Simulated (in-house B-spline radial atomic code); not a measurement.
**Tl⁷⁸⁺: ionisation energy by several methods**

How far do functionals differ on the ionisation energy of Tl⁷⁸⁺? Each run solves Tl⁷⁸⁺ and then the next ion (1s2).

Method: scalar-relativistic (X2C), several functionals, spin-polarised, exact exchange averaged over the configuration; spherical all-electron atom at the radial basis limit. Code: in-house B-spline radial atomic code version 1.

### Step 1. The atom as given

| Property | Result |
| --- | --- |
| element | thallium (Z = 81) |
| charge | +78 |
| electrons | 3 |
| configuration | [He] 2s1 |
| nucleus | Fermi, rms radius 5.476 fm |

Outer shells as boxes (Hund's rule):

[He] 2s1
```
[He] core
2s [↑ ]
```

Where spins are not typed, each open shell is filled with up spins first.

### Step 2. r2SCAN0, a global hybrid

Settings, as recorded:

```ini
Z = 81
electrons = 3.0
configuration = [He] 2s1
hamiltonian = x2c
method = r2scan0
spin_polarised = True
nucleus = fermi
rms_radius = 5.4759
mass_number = 205
atomic_mass = 204.974427318
speed_of_light = 137.035999084
exact_exchange = averaged over the configuration
```

Run with:

```bash
python run_scf.py task.json out
```

task.json lists these runs, among others, and the program works through them in turn.

Results of the run (chosen fields of its result record, rounded):

```text
status: converged
scf [iteration, energy, orbital gradient]:
  - [1, -8088.51653228, 0.374]
  - [2, -8088.52041861, 0.00135]
  - [3, -8088.52041864, 0.000677]
  - [4, -8088.52041864, 0.00034]
  - [5, -8088.52041864, 1.62e-06]
  - [6, -8088.52041864, 4.96e-09]
energy [hartree]: {"total": -8088.52041864, "kinetic": 10187.6015129, "nuclear": -18376.4981484, "coulomb": 173.824570906, "exact_exchange": -18.1897838056, "xc": -55.2585701877}
orbitals [hartree, bohr; first row names the columns]:
  - ["name", "occ", "eps", "<r>", "<r^2>", "<1/r>", "r_max"]
  - ["1s up", 1.0, -3532.6506, 0.015376, 0.0003345, 111.51, 0.0090076]
  - ["1s down", 1.0, -3530.8894, 0.015382, 0.00033465, 111.45, 0.0090134]
  - ["2s up", 1.0, -888.32206, 0.064878, 0.0050278, 27.58, 0.056317]
sum_r [bohr^k]: {"-1": 250.5363, "1": 0.09563658, "2": 0.005696939}
radius_at_0.001 [bohr]: 0.2481
radius_enclosing_fraction [bohr]: {"0.5": 0.01929, "0.9": 0.0769, "0.99": 0.1243}
slater [hartree]: {"F0(1s up,1s up)": 62.751, "F0(1s up,1s down)": 62.736, "F0(1s up,2s up)": 20.671, "G0(1s up,2s up)": 3.0101, "F0(1s down,1s down)": 62.721, "F0(1s down,2s up)": 20.669, "F0(2s up,2s up)": 14.026}
ionisation_energy [hartree]: 891.823357
```

Wall time 0.21 s (1 thread, shared host).

The run also solves the next ion with the same method; the record keeps the difference, ionisation_energy. radius_at_0.001 is where the density falls to 0.001 electrons per bohr³. Meta-GGA runs start from a PBE run whose iterations are not counted.

Radial density 4πr²n(r) and radial functions P(r) = rR(r):

| r (bohr) | 4πr²n | 1s down | 2s up |
| --- | --- | --- | --- |
| 0.000912 | 15.66 | 2.6870 | 1.0998 |
| 0.00122 | 22.29 | 3.2070 | 1.3084 |
| 0.00163 | 31.20 | 3.7952 | 1.5409 |
| 0.00218 | 42.80 | 4.4476 | 1.7925 |
| 0.00291 | 56.96 | 5.1352 | 2.0461 |
| 0.00390 | 73.20 | 5.8295 | 2.2799 |
| 0.00521 | 89.06 | 6.4438 | 2.4442 |
| 0.00696 | 101.0 | 6.8863 | 2.4767 |
| 0.00931 | 104.2 | 7.0328 | 2.2893 |
| 0.0124 | 94.66 | 6.7616 | 1.7922 |
| 0.0166 | 72.38 | 5.9834 | 0.8883 |
| 0.0222 | 45.11 | 4.7414 | -0.4097 |
| 0.0297 | 24.71 | 3.2359 | -1.9448 |
| 0.0398 | 17.61 | 1.8002 | -3.3364 |
| 0.0532 | 17.51 | 0.7692 | -4.0407 |
| 0.0711 | 13.90 | 0.2297 | -3.7145 |
| 0.0950 | 6.419 | 0.0425 | -2.5329 |
| 0.127 | 1.435 | 0.0041 | -1.1979 |
| 0.170 | 0.1241 | 0.0002 | -0.3522 |
| 0.227 | 0.003225 | 0.0000 | -0.0568 |

On the record's full grid the radial density has clear maxima near r = 0.0093 bohr.

X-ray form factor of the spherical density:

| sinθ/λ (1/Å) | f (electrons) |
| --- | --- |
| 0 | 3.000 |
| 0.1 | 3.000 |
| 0.2 | 2.998 |
| 0.3 | 2.996 |
| 0.4 | 2.993 |
| 0.6 | 2.985 |
| 0.8 | 2.973 |
| 1 | 2.959 |
| 1.4 | 2.920 |
| 1.8 | 2.871 |
| 2.5 | 2.763 |
| 4 | 2.478 |
| 6 | 2.100 |

### Step 3. B97-1, a global hybrid

The settings differ from step 2 so:

```diff
@@ -4,3 +4,3 @@
 hamiltonian = x2c
-method = r2scan0
+method = b97_1
 spin_polarised = True
```

From the record:

```text
status: converged
iterations: 6
energy [hartree]: {"total": -8089.2215506, "kinetic": 10191.0726085, "nuclear": -18379.971936, "coulomb": 173.831421811, "exact_exchange": -15.2794714798, "xc": -58.8741734694}
orbitals [hartree, bohr; first row names the columns]:
  - ["name", "occ", "eps", "<r>"]
  - ["1s up", 1.0, -3529.6147, 0.01538]
  - ["1s down", 1.0, -3528.0904, 0.015384]
  - ["2s up", 1.0, -887.84392, 0.064866]
sum_r [bohr^k]: {"-1": 250.5973, "1": 0.0956296, "2": 0.005696145}
ionisation_energy [hartree]: 892.100429
```

Run time: 0.23 s. Hardware: 1 thread, shared host.

### Step 4. B3LYP, a global hybrid

The settings differ from step 3 so:

```diff
@@ -4,3 +4,3 @@
 hamiltonian = x2c
-method = b97_1
+method = b3lyp
 spin_polarised = True
```

From the record:

```text
status: converged
iterations: 6
energy [hartree]: {"total": -8088.6122656, "kinetic": 10189.6973319, "nuclear": -18378.5947976, "coulomb": 173.824370439, "exact_exchange": -14.5509219449, "xc": -58.9882484178}
orbitals [hartree, bohr; first row names the columns]:
  - ["name", "occ", "eps", "<r>"]
  - ["1s up", 1.0, -3529.5164, 0.015382]
  - ["1s down", 1.0, -3527.8777, 0.015385]
  - ["2s up", 1.0, -887.81997, 0.064861]
sum_r [bohr^k]: {"-1": 250.5751, "1": 0.0956273, "2": 0.005695511}
ionisation_energy [hartree]: 892.157259
```

Wall time 0.16 s (1 thread, shared host).

### Step 5. All methods side by side

| method | rung | total energy (hartree) | ΔSCF (eV) | −ε highest (eV) | ΔSCF less tabulated (eV) |
| --- | --- | --- | --- | --- | --- |
| r2SCAN0 | global hybrid | -8088.5204 | 24267.7 | 24172.5 (2s up) | +33.6 |
| B97-1 | global hybrid | -8089.2216 | 24275.3 | 24159.5 (2s up) | +41.2 |
| B3LYP | global hybrid | -8088.6123 | 24276.8 | 24158.8 (2s up) | +42.7 |

What this shows: Tables give 24234.1 ± 0.4 eV (tabulated theoretical; NIST Atomic Spectra Database) for the ionisation energy. r2SCAN0 misses by +33.6 eV, the least, and B3LYP by +42.7 eV (0.18 %), the most. All methods miss on the same side by much the same amount, which points to something that they share. Relativistic terms that these runs lack can be as large as the gaps between close methods, so the nearest may be so by luck. 

Cost against accuracy (CPU time on one thread of a shared host; * marks runs that also wrote radial tables):

| method | CPU time | miss (eV) |
| --- | --- | --- |
| B3LYP | 0.16 s | +42.7 |
| r2SCAN0* | 0.21 s | +33.6 |
| B97-1 | 0.23 s | +41.2 |
